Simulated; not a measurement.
# Mo2N: convergence and cost

Aim, for Mo2N: test the k-point mesh on the displaced cell.

Computed with an electronic-structure code (DFT r2SCAN, scalar-relativistic, plane waves, PAW, unless a step's input says otherwise).

2 further runs of the same task are left out: 1 that didn't finish, 1 set aside as unsound or not needed. Runs told in other sessions of the task aren't counted.

## Step 1: Starting point

It takes space group R-3m (No. 166, trigonal). Conventional cell: a = 2.882 Å, b = 2.882 Å, c = 15.006 Å, α = 90.00°, β = 90.00°, γ = 120.00°. Mo (site symmetry 3m) has 3 N at 2.15 Å in its first shell of neighbours. N (site symmetry -3m) has 6 Mo at 2.15 Å in its first shell of neighbours.

As a file:

```cif
data_structure
_symmetry_space_group_name_H-M 'P 1'
_symmetry_Int_Tables_number 1
_cell_length_a 5.2715
_cell_length_b 5.2715
_cell_length_c 5.2715
_cell_angle_alpha 31.723
_cell_angle_beta 31.723
_cell_angle_gamma 31.723
_cell_volume 35.97
loop_
_atom_site_label
_atom_site_type_symbol
_atom_site_fract_x
_atom_site_fract_y
_atom_site_fract_z
_atom_site_occupancy
Mo1 Mo 0.24289 0.24289 0.24289 1
Mo2 Mo 0.75711 0.75711 0.75711 1
N1 N 0.00000 0.00000 0.00000 1
```

Source of the structure: the Materials Project (structure only). It is taken as it stands there.

## Step 2: The base run, which the others are set against

input.yaml reads:

```yaml
crystal:
  lattice:
    - [1.4407811828, 0.8318354038, 5.0020960731]
    - [-1.4407811828, 0.8318354038, 5.0020960731]
    - [0.0, -1.6636708075, 5.0020960731]
  atoms:
    - { symbol: Mo, position: [0.24289148, 0.24289148, 0.24289148] }
    - { symbol: Mo, position: [0.75710852, 0.75710852, 0.75710852] }
    - { symbol: "N", position: [0.0, 0.0, 0.0] }
basis:
  ecutwfc: 500
kpoints:
  mp_grid: { grid: [18, 18, 18] }
hamiltonian:
  xc: r2scan
scf:
  occupations: { method: gaussian, width: 0.1 }
output:
  forces: true
  stress: true
  eigenvalues: true
  populations: true
```

Its results, from an earlier run: -3440.3057 eV/atom at zero smearing, pressure -0.94 GPa, largest force 0.013 eV/Å, no gap on the mesh, in 7 SCF cycles and 36 s.

The runs on the displaced cell use a copy made earlier, with the atoms moved and the axes strained (about 1 %) at random, so that forces and shear stress do not vanish.

## Step 3: K-point mesh on the displaced cell set to 1×1×1

input.yaml reads:

```yaml
crystal:
  lattice:
    - [1.3646302986, 0.7998158653, 4.9802446412]
    - [-1.4901474663, 0.8394878419, 5.0098006946]
    - [-0.0284016443, -1.7129352303, 5.0072673963]
  atoms:
    - { symbol: Mo, position: [0.2139460543, 0.2660286639, 0.253823713] }
    - { symbol: Mo, position: [0.7550534398, 0.7526915201, 0.7637916726] }
    - { symbol: "N", position: [-0.00125769, 0.0014925611, -0.0127140482] }
basis:
  ecutwfc: 500
kpoints:
  mp_grid: { grid: [1, 1, 1] }
hamiltonian:
  xc: r2scan
scf:
  occupations: { method: gaussian, width: 0.1 }
output:
  forces: true
  stress: true
  eigenvalues: true
```

Run with:

```bash
dft run input.yaml --threads 1 --pin off --max-ram 2560MiB --backend cpu --events-out ev --progress --plain --runs-dir out
```

Standard output:

```text
Warning: RAYON_NUM_THREADS=1 ignored (pool sized by the plan → 1); use --threads N
basis.fft_grid_basis auto: the FFT boxes are laid along the combinations [[1, -1, 0], [1, 0, -1], [1, 0, 0]] of the cell's own vectors, 2.855, 2.873 and 5.225 Å long. The dense box has 24×24×40 points. Along the cell's own vectors, as sized, it would have 40×40×40, 2.78 times as many. basis.fft_grid_basis: typed keeps the cell's own vectors: state it where this run's energies or levels are differenced outside the engine with another run's, or held beside a run that keeps those vectors.
Engine: dft, x86_64-unknown-linux-gnu
Pseudopotentials: kind: paw
Pseudopotential: Mo, paw, valence charge 14, recommended cutoff 500 eV (meta_gga), Mo.paw
Pseudopotential: N, paw, valence charge 5, recommended cutoff 500 eV (meta_gga), N.paw
Functional definition: r2SCAN
  parameter k0 = 0.174
  parameter k1 = 0.065
  parameter a1 = 4.9479
  exchange = r2scan_x(k0 = k0, k1 = k1, a1 = a1)
  correlation = r2scan_c
Crystal: 3 atoms, lattice volume = 36.132 Å³
Basis set: ecut = 500 eV, 915 PW (Γ), FFT grids on a1−a2, a1−a3, a1, exchange–correlation on 96×96×160 points (64 copies of the dense FFT grid, shifted against one another)
Bands: 21, of which v1, the nominal top of the filled ones, is band 17 counted from 1 (16 counted from 0)
Symmetry: 1 space group operations
Space group: P1 (ITA 1), of the structure as read, at distance tolerance 3.3e-5 Å
k-points: 1
Non-local potential: Mo, projectors of the file, l = 0: 3, l = 1: 2, l = 2: 2, l = 3: 1
Non-local potential: N, projectors of the file, l = 0: 2, l = 1: 2, l = 2: 1
PAW form: soft (Blöchl's): semilocal exchange-correlation on the pseudo side does not see the compensation charge
PAW frozen core: Mo, regenerated for the run's functional (the file was generated under x = pbe(κ = 0.804, μ = 0.2195149727645171), c = pbe(β = 0.06672455060314922))
PAW frozen core: N, regenerated for the run's functional (the file was generated under x = pbe(κ = 0.804, μ = 0.2195149727645171), c = pbe(β = 0.06672455060314922))
PAW one-centre angular grid: Mo, 590 points (default); XC on 160 Gauss nodes
PAW one-centre angular grid: N, 302 points (default); XC on 160 Gauss nodes
Initial density: superposition of atomic densities (neutral atoms: chi_scale 0, normalization atom), corrected by the library's trained network
Initial wavefunctions: pseudopotential atomic-orbital guess
Functional: x = r2scan, c = r2scan; τ floored in thin density (d = 2e-4 eV/Å³)
SCF iter   1: F=—  HF=-10315.144051 eV  |F-HF|=—  |Δ(HF+E_count)|=         —  Δρ=8.48e-2  dr2=1.51e0  dr2_τ=2.72e-1  ethr=1.77e-3  ⟨swp⟩=5.0  Hψ=97  notcnv=0
preconditioner: auto → none  [insulator: Δε(μ)=0.953 eV  Ē_g=6.380 eV  σ=0.100 eV  W_gap=0.50  n_scr=16 (ndim 8)  ℏωp=25.5 eV  f_vac=0.000  D(μ)=11.28/eV (n_scr^D=260)  ε∞_Penn≈16.9]
SCF iter   2: F=—  HF=-10315.905653 eV  |F-HF|=—  |Δ(HF+E_count)|=   7.62e-1  Δρ=6.94e-2  dr2=3.25e0  dr2_τ=1.86e-1  ethr=1.77e-3  ⟨swp⟩=3.0  Hψ=44  notcnv=0
SCF iter   3: F=—  HF=-10317.044557 eV  |F-HF|=—  |Δ(HF+E_count)|=    1.14e0  Δρ=1.39e-1  dr2=2.30e1  dr2_τ=9.75e-1  ethr=1.77e-3  ⟨swp⟩=3.0  Hψ=44  notcnv=0  recentre
SCF iter   4: F=—  HF=-10315.797788 eV  |F-HF|=—  |Δ(HF+E_count)|=    1.25e0  Δρ=4.58e-2  dr2=1.80e0  dr2_τ=1.21e-1  ethr=1.77e-3  ⟨swp⟩=2.0  Hψ=38  notcnv=0
SCF iter   5: F=—  HF=-10315.720087 eV  |F-HF|=—  |Δ(HF+E_count)|=   7.77e-2  Δρ=1.45e-2  dr2=4.34e-2  dr2_τ=3.10e-3  ethr=1.77e-3  ⟨swp⟩=2.0  Hψ=32  notcnv=0
SCF iter   6: F=—  HF=-10315.725154 eV  |F-HF|=—  |Δ(HF+E_count)|=   5.07e-3  Δρ=6.04e-3  dr2=1.81e-2  dr2_τ=1.64e-3  ethr=1.31e-4  ⟨swp⟩=2.0  Hψ=29  notcnv=0
SCF iter   7: F=—  HF=-10315.725460 eV  |F-HF|=—  |Δ(HF+E_count)|=   3.06e-4  Δρ=2.39e-3  dr2=3.27e-3  dr2_τ=5.68e-5  ethr=5.48e-5  ⟨swp⟩=1.0  Hψ=29  notcnv=0
SCF iter   8: F=—  HF=-10315.725587 eV  |F-HF|=—  |Δ(HF+E_count)|=   1.27e-4  Δρ=1.01e-3  dr2=4.13e-4  dr2_τ=1.43e-5  ethr=9.91e-6  ⟨swp⟩=1.0  Hψ=21  notcnv=0
SCF iter   9: F=—  HF=-10315.725580 eV  |F-HF|=—  |Δ(HF+E_count)|=   7.11e-6  Δρ=4.82e-4  dr2=7.49e-5  dr2_τ=3.04e-6  ethr=1.25e-6  ⟨swp⟩=1.0  Hψ=21  notcnv=0
SCF iter  10: F=—  HF=-10315.725577 eV  |F-HF|=—  |Δ(HF+E_count)|=   3.51e-6  Δρ=9.53e-5  dr2=1.60e-6  dr2_τ=1.57e-7  ethr=2.27e-7  ⟨swp⟩=2.0  Hψ=28  notcnv=0
SCF iter  11: F=—  HF=-10315.725577 eV  |F-HF|=—  |Δ(HF+E_count)|=   4.77e-7  Δρ=2.78e-5  dr2=6.58e-7  dr2_τ=3.74e-8  ethr=4.84e-9  ⟨swp⟩=2.0  Hψ=29  notcnv=0
SCF iter  12: F=-10315.725577 eV  HF=-10315.725577 eV  |F-HF|=8.31e-8  |Δ(HF+E_count)|=   1.86e-8  Δρ=1.14e-5  dr2=9.78e-8  dr2_τ=7.91e-9  ethr=3.03e-10  ⟨swp⟩=3.0  Hψ=73  notcnv=0
SCF 1 converged in 12 iterations: F = -10315.725577 eV  dr2 = 9.78e-8
SCF converged after 12 iterations
Free energy (F): -10315.725577 eV
Harris-Foulkes:  -10315.725577 eV  (|F-HF|=8.31e-8)
Internal energy: -10315.669158 eV  (E = F + TS)
E sigma→0 (E₀):  -10315.697368 eV
Entropy (-TS):   -0.056419 eV (-18.806 meV/atom)
Fermi energy:    20.557511 eV
--- Per-component energies (eV) ---
  E_band       = -90.831465
  E_kinetic    = 1023.637162
  E_local      = -1709.288121  (includes V_loc(G=0)·N_el)
  E_nonlocal   = 337.619946
  E_hartree    = 565.464260
  E_xc         = -418.979630
  E_vxc        = -598.576308  (∫ρ·V_xc dr)
  E_paw        = -6566.419214  (= ΣΔE_a)
  E_vpaw       = -312.978707  (= ΣTr[D̂ρ^β])
  E_aug_tail   = 0.000023  (compensation charges beyond the density's cutoff)
  E_vtau       = 37.825861  (kinetic-family band-sum trace: ∫τ·v_τ [+ j·A + Jᵃ·Aᵃ] dr)
  E_ewald      = -3547.231614
  E_core_change = -0.471972  (= ΣΔE_core)
  E_smearing   = -0.056419  (= −TS)
  E_closure    = -0.000000  (closes the sum)
  Σ components = -10315.725577   (vs F -10315.725577, Δ=0.00e0)
--- Forces (eV/Å), atoms counted from 1 ---
  atom   1  Mo     0.78365357    -0.56937658    10.21483965
  atom   2  Mo    -1.47428998    -0.96936139    -6.99983073
  atom   3  N      0.69064707     1.53867238    -3.21473365
  max |Σ_I F_I| component: 2.75e-4 eV/Å
--- Stress (GPa, compression-positive) ---
      102.465284       8.269052       5.472397
        8.269062      94.012374       2.063173
        5.472402       2.063328     -11.238987
  P = ⅓ Tr σ = 61.7462 GPa (617.462 kbar)
--- Band table (eV) ---
  k-point 0: bands = ["-42.2531", "-42.0508", "-16.3202", "-15.2814", "-15.1708", "-14.9907", "-14.9232", "-14.8814", "2.8661", "12.8730", "15.1004", "15.4595", "16.4679", "18.6096", "19.1377", "19.6631", "20.5575", "21.1890", "21.8652", "22.0160", "22.2611"]
```

Wall time 2.9 s (1 thread of Intel Xeon Platinum 8488C (Sapphire Rapids), shared host); peak memory 0.41 GiB.

This run gives -3438.5658 eV/atom at zero smearing, pressure 61.75 GPa, largest force 10.261 eV/Å and no gap on the mesh.

## Step 4: K-point mesh on the displaced cell: 4×4×4

Edit input.yaml of step 3 so:

```diff
@@ -12,3 +12,3 @@
 kpoints:
-  mp_grid: { grid: [1, 1, 1] }
+  mp_grid: { grid: [4, 4, 4] }
 hamiltonian:
```

Run with:

```bash
dft run input.yaml --threads 1 --pin off --max-ram 2560MiB --backend cpu --events-out ev --progress --plain --runs-dir out
```

Standard output:

```text
Warning: RAYON_NUM_THREADS=1 ignored (pool sized by the plan → 1); use --threads N
basis.fft_grid_basis auto: the FFT boxes are laid along the combinations [[1, -1, 0], [1, 0, -1], [1, 0, 0]] of the cell's own vectors, 2.855, 2.873 and 5.225 Å long. The dense box has 24×24×40 points. Along the cell's own vectors, as sized, it would have 40×40×40, 2.78 times as many. basis.fft_grid_basis: typed keeps the cell's own vectors: state it where this run's energies or levels are differenced outside the engine with another run's, or held beside a run that keeps those vectors.
[... 10 set-up lines as earlier in the session ...]
Crystal: 3 atoms, lattice volume = 36.132 Å³
Basis set: ecut = 500 eV, 915 PW (Γ), FFT grids on a1−a2, a1−a3, a1, exchange–correlation on 96×96×160 points (64 copies of the dense FFT grid, shifted against one another)
Bands: 21, of which v1, the nominal top of the filled ones, is band 17 counted from 1 (16 counted from 0)
[... 2 set-up lines as earlier in the session ...]
k-points: 36 of 64 (time reversal used)
[... 10 set-up lines as earlier in the session ...]
SCF iter   1: F=—  HF=-10320.590265 eV  |F-HF|=—  |Δ(HF+E_count)|=         —  Δρ=1.46e-2  dr2=8.45e-2  dr2_τ=1.35e-1  ethr=1.77e-3  ⟨swp⟩=5.2  Hψ=3307  notcnv=0
preconditioner: auto → Kerker (q_TF=auto, 2.687 Å⁻¹)  [metal: Δε(μ)=0.038 eV  Ē_g=7.748 eV  σ=0.100 eV  W_gap=0.21  n_scr=16 (ndim 8)  ℏωp=25.5 eV  f_vac=0.000  D(μ)=1.91/eV (n_scr^D=22)]
SCF iter   2: F=—  HF=-10320.655786 eV  |F-HF|=—  |Δ(HF+E_count)|=   6.55e-2  Δρ=8.98e-3  dr2=2.14e-2  dr2_τ=3.15e-3  ethr=2.56e-4  ⟨swp⟩=2.5  Hψ=1464  notcnv=0  defer=4
SCF iter   3: F=—  HF=-10320.658384 eV  |F-HF|=—  |Δ(HF+E_count)|=   2.60e-3  Δρ=4.69e-3  dr2=9.09e-3  dr2_τ=6.64e-4  ethr=6.49e-5  ⟨swp⟩=2.6  Hψ=1072  notcnv=0  defer=4
SCF iter   4: F=—  HF=-10320.659514 eV  |F-HF|=—  |Δ(HF+E_count)|=   1.13e-3  Δρ=9.47e-4  dr2=6.90e-4  dr2_τ=3.22e-5  ethr=2.75e-5  ⟨swp⟩=2.3  Hψ=1045  notcnv=0  defer=4
SCF iter   5: F=—  HF=-10320.659527 eV  |F-HF|=—  |Δ(HF+E_count)|=   1.28e-5  Δρ=9.04e-4  dr2=3.39e-4  dr2_τ=6.33e-5  ethr=2.09e-6  ⟨swp⟩=2.0  Hψ=1058  notcnv=0  defer=4
SCF iter   6: F=—  HF=-10320.659480 eV  |F-HF|=—  |Δ(HF+E_count)|=   4.73e-5  Δρ=1.92e-4  dr2=1.43e-5  dr2_τ=3.91e-7  ethr=1.03e-6  ⟨swp⟩=2.0  Hψ=965  notcnv=0  defer=4
SCF iter   7: F=—  HF=-10320.659482 eV  |F-HF|=—  |Δ(HF+E_count)|=   2.45e-6  Δρ=6.73e-5  dr2=1.60e-6  dr2_τ=1.01e-7  ethr=4.35e-8  ⟨swp⟩=2.0  Hψ=1066  notcnv=0  defer=4
SCF iter   8: F=-10320.659482 eV  HF=-10320.659482 eV  |F-HF|=9.62e-9  |Δ(HF+E_count)|=   3.86e-7  Δρ=8.63e-6  dr2=2.31e-8  dr2_τ=2.32e-9  ethr=3.03e-10  ⟨swp⟩=3.5  Hψ=3199  notcnv=0
SCF 1 converged in 8 iterations: F = -10320.659482 eV  dr2 = 2.31e-8
SCF converged after 8 iterations
Free energy (F): -10320.659482 eV
Harris-Foulkes:  -10320.659482 eV  (|F-HF|=9.62e-9)
Internal energy: -10320.649936 eV  (E = F + TS)
E sigma→0 (E₀):  -10320.654709 eV
Entropy (-TS):   -0.009547 eV (-3.182 meV/atom)
Fermi energy:    20.714969 eV
--- Per-component energies (eV) ---
  E_band       = -108.421376
  E_kinetic    = 1013.424129
  E_local      = -1686.761989  (includes V_loc(G=0)·N_el)
  E_nonlocal   = 329.304222
  E_hartree    = 551.181105
  E_xc         = -417.182252
  E_vxc        = -597.226821  (∫ρ·V_xc dr)
  E_paw        = -6562.911590  (= ΣΔE_a)
  E_vpaw       = -307.959883  (= ΣTr[D̂ρ^β])
  E_aug_tail   = 0.000024  (compensation charges beyond the density's cutoff)
  E_vtau       = 38.437780  (kinetic-family band-sum trace: ∫τ·v_τ [+ j·A + Jᵃ·Aᵃ] dr)
  E_ewald      = -3547.231614
  E_core_change = -0.471972  (= ΣΔE_core)
  E_smearing   = -0.009547  (= −TS)
  E_closure    = 0.000000  (closes the sum)
  Σ components = -10320.659482   (vs F -10320.659482, Δ=0.00e0)
--- Forces (eV/Å), atoms counted from 1 ---
  atom   1  Mo     0.00632061    -0.04778665    -1.66759248
  atom   2  Mo     0.00366358     0.09311345     0.34181251
  atom   3  N     -0.00997372    -0.04532038     1.32576527
  max |Σ_I F_I| component: 1.47e-5 eV/Å
--- Stress (GPa, compression-positive) ---
        5.587142       1.862513       1.193115
        1.862512       0.753781       0.661070
        1.193115       0.661072      -4.567837
  P = ⅓ Tr σ = 0.5910 GPa (5.910 kbar)
--- Band table (eV; the first three rows and the last of 36) ---
  k-point 0: bands = ["-42.8769", "-42.7121", "-16.7163", "-15.7807", "-15.7261", "-15.6807", "-15.6464", "-15.5717", "2.8155", "12.5781", "15.0054", "15.3847", "16.3176", "18.6691", "18.8702", "19.3895", "20.3276", "20.7380", "21.4710", "21.5884", "21.9581"]
  k-point 1: bands = ["-42.7984", "-42.6679", "-16.4983", "-16.2122", "-16.1242", "-15.7960", "-15.7687", "-15.6814", "3.2727", "13.2828", "13.6578", "15.3554", "16.8376", "17.7551", "18.7039", "19.0198", "20.2937", "21.3238", "21.7813", "22.2062", "23.9286"]
  k-point 2: bands = ["-42.7120", "-42.6300", "-16.6233", "-16.6019", "-16.1077", "-15.9957", "-15.8773", "-15.7800", "3.6232", "12.6905", "13.2724", "15.2182", "16.2843", "17.4763", "19.0826", "19.4668", "20.5608", "23.3766", "23.4497", "23.5536", "24.3038"]
  k-point 35: bands = ["-42.8470", "-42.7428", "-16.3559", "-16.1144", "-15.7648", "-15.6719", "-15.6613", "-15.5838", "3.0037", "12.2228", "15.2004", "15.5742", "16.4003", "18.3670", "18.8120", "19.5767", "20.0520", "20.3801", "21.1953", "21.7392", "21.9174"]
```

Wall time 4.9 s (1 thread of Intel Xeon Platinum 8488C (Sapphire Rapids), shared host); peak memory 0.46 GiB.

This run gives -3440.2182 eV/atom at zero smearing, pressure 0.59 GPa, largest force 1.668 eV/Å and no gap on the mesh.

## Step 5: K-point mesh on the displaced cell: 6×6×6

Edit input.yaml of step 4 so:

```diff
@@ -12,3 +12,3 @@
 kpoints:
-  mp_grid: { grid: [4, 4, 4] }
+  mp_grid: { grid: [6, 6, 6] }
 hamiltonian:
```

Run with:

```bash
dft run input.yaml --threads 1 --pin off --max-ram 2560MiB --backend cpu --events-out ev --progress --plain --runs-dir out
```

Standard output:

```text
Warning: RAYON_NUM_THREADS=1 ignored (pool sized by the plan → 1); use --threads N
basis.fft_grid_basis auto: the FFT boxes are laid along the combinations [[1, -1, 0], [1, 0, -1], [1, 0, 0]] of the cell's own vectors, 2.855, 2.873 and 5.225 Å long. The dense box has 24×24×40 points. Along the cell's own vectors, as sized, it would have 40×40×40, 2.78 times as many. basis.fft_grid_basis: typed keeps the cell's own vectors: state it where this run's energies or levels are differenced outside the engine with another run's, or held beside a run that keeps those vectors.
[... 10 set-up lines as earlier in the session ...]
Crystal: 3 atoms, lattice volume = 36.132 Å³
Basis set: ecut = 500 eV, 915 PW (Γ), FFT grids on a1−a2, a1−a3, a1, exchange–correlation on 96×96×160 points (64 copies of the dense FFT grid, shifted against one another)
Bands: 21, of which v1, the nominal top of the filled ones, is band 17 counted from 1 (16 counted from 0)
[... 2 set-up lines as earlier in the session ...]
k-points: 112 of 216 (time reversal used)
[... 10 set-up lines as earlier in the session ...]
SCF iter   1: F=—  HF=-10320.793296 eV  |F-HF|=—  |Δ(HF+E_count)|=         —  Δρ=1.37e-2  dr2=4.58e-2  dr2_τ=1.27e-1  ethr=1.77e-3  ⟨swp⟩=5.3  Hψ=10385  notcnv=0
preconditioner: auto → Kerker (q_TF=auto, 2.687 Å⁻¹)  [metal: Δε(μ)=0.030 eV  Ē_g=7.772 eV  σ=0.100 eV  W_gap=0.16  n_scr=16 (ndim 8)  ℏωp=25.5 eV  f_vac=0.000  D(μ)=1.09/eV (n_scr^D=2)]
SCF iter   2: F=—  HF=-10320.860030 eV  |F-HF|=—  |Δ(HF+E_count)|=   6.67e-2  Δρ=8.57e-3  dr2=1.66e-2  dr2_τ=1.15e-3  ethr=1.39e-4  ⟨swp⟩=2.0  Hψ=4637  notcnv=0  defer=30
SCF iter   3: F=—  HF=-10320.864434 eV  |F-HF|=—  |Δ(HF+E_count)|=   4.40e-3  Δρ=3.57e-3  dr2=7.36e-3  dr2_τ=1.27e-3  ethr=5.04e-5  ⟨swp⟩=2.0  Hψ=3273  notcnv=0  defer=30
SCF iter   4: F=—  HF=-10320.864038 eV  |F-HF|=—  |Δ(HF+E_count)|=   3.96e-4  Δρ=9.85e-4  dr2=7.38e-4  dr2_τ=2.44e-5  ethr=2.23e-5  ⟨swp⟩=2.1  Hψ=2788  notcnv=0  defer=30
SCF iter   5: F=—  HF=-10320.864014 eV  |F-HF|=—  |Δ(HF+E_count)|=   2.46e-5  Δρ=7.12e-4  dr2=3.27e-4  dr2_τ=4.65e-5  ethr=2.24e-6  ⟨swp⟩=2.0  Hψ=3180  notcnv=0  defer=30
SCF iter   6: F=—  HF=-10320.863984 eV  |F-HF|=—  |Δ(HF+E_count)|=   3.02e-5  Δρ=2.23e-4  dr2=1.86e-5  dr2_τ=1.12e-6  ethr=9.90e-7  ⟨swp⟩=1.9  Hψ=2774  notcnv=0  defer=30
SCF iter   7: F=—  HF=-10320.863984 eV  |F-HF|=—  |Δ(HF+E_count)|=   3.09e-7  Δρ=6.02e-5  dr2=1.13e-6  dr2_τ=8.48e-8  ethr=5.64e-8  ⟨swp⟩=2.0  Hψ=3292  notcnv=0  defer=34
SCF iter   8: F=-10320.863984 eV  HF=-10320.863984 eV  |F-HF|=4.84e-9  |Δ(HF+E_count)|=   4.24e-7  Δρ=1.21e-5  dr2=5.02e-8  dr2_τ=2.04e-9  ethr=3.03e-10  ⟨swp⟩=4.5  Hψ=10267  notcnv=0
SCF 1 converged in 8 iterations: F = -10320.863984 eV  dr2 = 5.02e-8
SCF converged after 8 iterations
Free energy (F): -10320.863984 eV
Harris-Foulkes:  -10320.863984 eV  (|F-HF|=4.84e-9)
Internal energy: -10320.858532 eV  (E = F + TS)
E sigma→0 (E₀):  -10320.861258 eV
Entropy (-TS):   -0.005453 eV (-1.818 meV/atom)
Fermi energy:    20.620598 eV
--- Per-component energies (eV) ---
  E_band       = -108.614565
  E_kinetic    = 1013.203334
  E_local      = -1686.757390  (includes V_loc(G=0)·N_el)
  E_nonlocal   = 329.245697
  E_hartree    = 551.212739
  E_xc         = -417.188628
  E_vxc        = -597.277220  (∫ρ·V_xc dr)
  E_paw        = -6562.870723  (= ΣΔE_a)
  E_vpaw       = -307.916265  (= ΣTr[D̂ρ^β])
  E_aug_tail   = 0.000024  (compensation charges beyond the density's cutoff)
  E_vtau       = 38.462517  (kinetic-family band-sum trace: ∫τ·v_τ [+ j·A + Jᵃ·Aᵃ] dr)
  E_ewald      = -3547.231614
  E_core_change = -0.471972  (= ΣΔE_core)
  E_smearing   = -0.005453  (= −TS)
  E_closure    = -0.000000  (closes the sum)
  Σ components = -10320.863984   (vs F -10320.863984, Δ=0.00e0)
--- Forces (eV/Å), atoms counted from 1 ---
  atom   1  Mo     0.02110982    -0.08988178    -1.32689901
  atom   2  Mo     0.08631223     0.23607030    -0.04923569
  atom   3  N     -0.10741179    -0.14617717     1.37612366
  max |Σ_I F_I| component: 1.14e-5 eV/Å
--- Stress (GPa, compression-positive) ---
        0.728498       1.282915       1.225004
        1.282914      -3.714436       0.778335
        1.225004       0.778336       0.086513
  P = ⅓ Tr σ = -0.9665 GPa (-9.665 kbar)
--- Band table (eV; the first three rows and the last of 112) ---
  k-point 0: bands = ["-42.8611", "-42.7135", "-16.7250", "-15.7570", "-15.7351", "-15.6598", "-15.6256", "-15.5784", "2.7970", "12.5708", "14.9883", "15.3646", "16.3172", "18.6535", "18.8838", "19.4104", "20.3122", "20.7503", "21.4719", "21.5920", "21.9628"]
  k-point 1: bands = ["-42.8211", "-42.6922", "-16.6208", "-15.9862", "-15.8660", "-15.7407", "-15.7224", "-15.6324", "3.0391", "13.0722", "14.0530", "15.3471", "16.9561", "18.2640", "18.8211", "18.9807", "19.8754", "20.9554", "21.4099", "22.0592", "23.1272"]
  k-point 2: bands = ["-42.7339", "-42.6559", "-16.4268", "-16.3911", "-16.2938", "-15.8514", "-15.8095", "-15.7284", "3.4408", "12.9982", "13.5501", "15.2836", "16.5993", "17.4431", "18.8717", "19.1336", "20.5436", "22.0856", "22.5452", "22.6573", "24.0801"]
  k-point 111: bands = ["-42.8246", "-42.7507", "-16.3634", "-16.1249", "-15.7410", "-15.6447", "-15.6418", "-15.5955", "2.9848", "12.2173", "15.1815", "15.5532", "16.3963", "18.3492", "18.8263", "19.5902", "20.0606", "20.3890", "21.1859", "21.7468", "21.9278"]
```

It took 12 s on 1 thread of Intel Xeon Platinum 8488C (Sapphire Rapids), shared host; peak memory 0.55 GiB.

This run gives -3440.2871 eV/atom at zero smearing, pressure -0.97 GPa, largest force 1.388 eV/Å and no gap on the mesh.

(Part 1 of 2 ends here.)
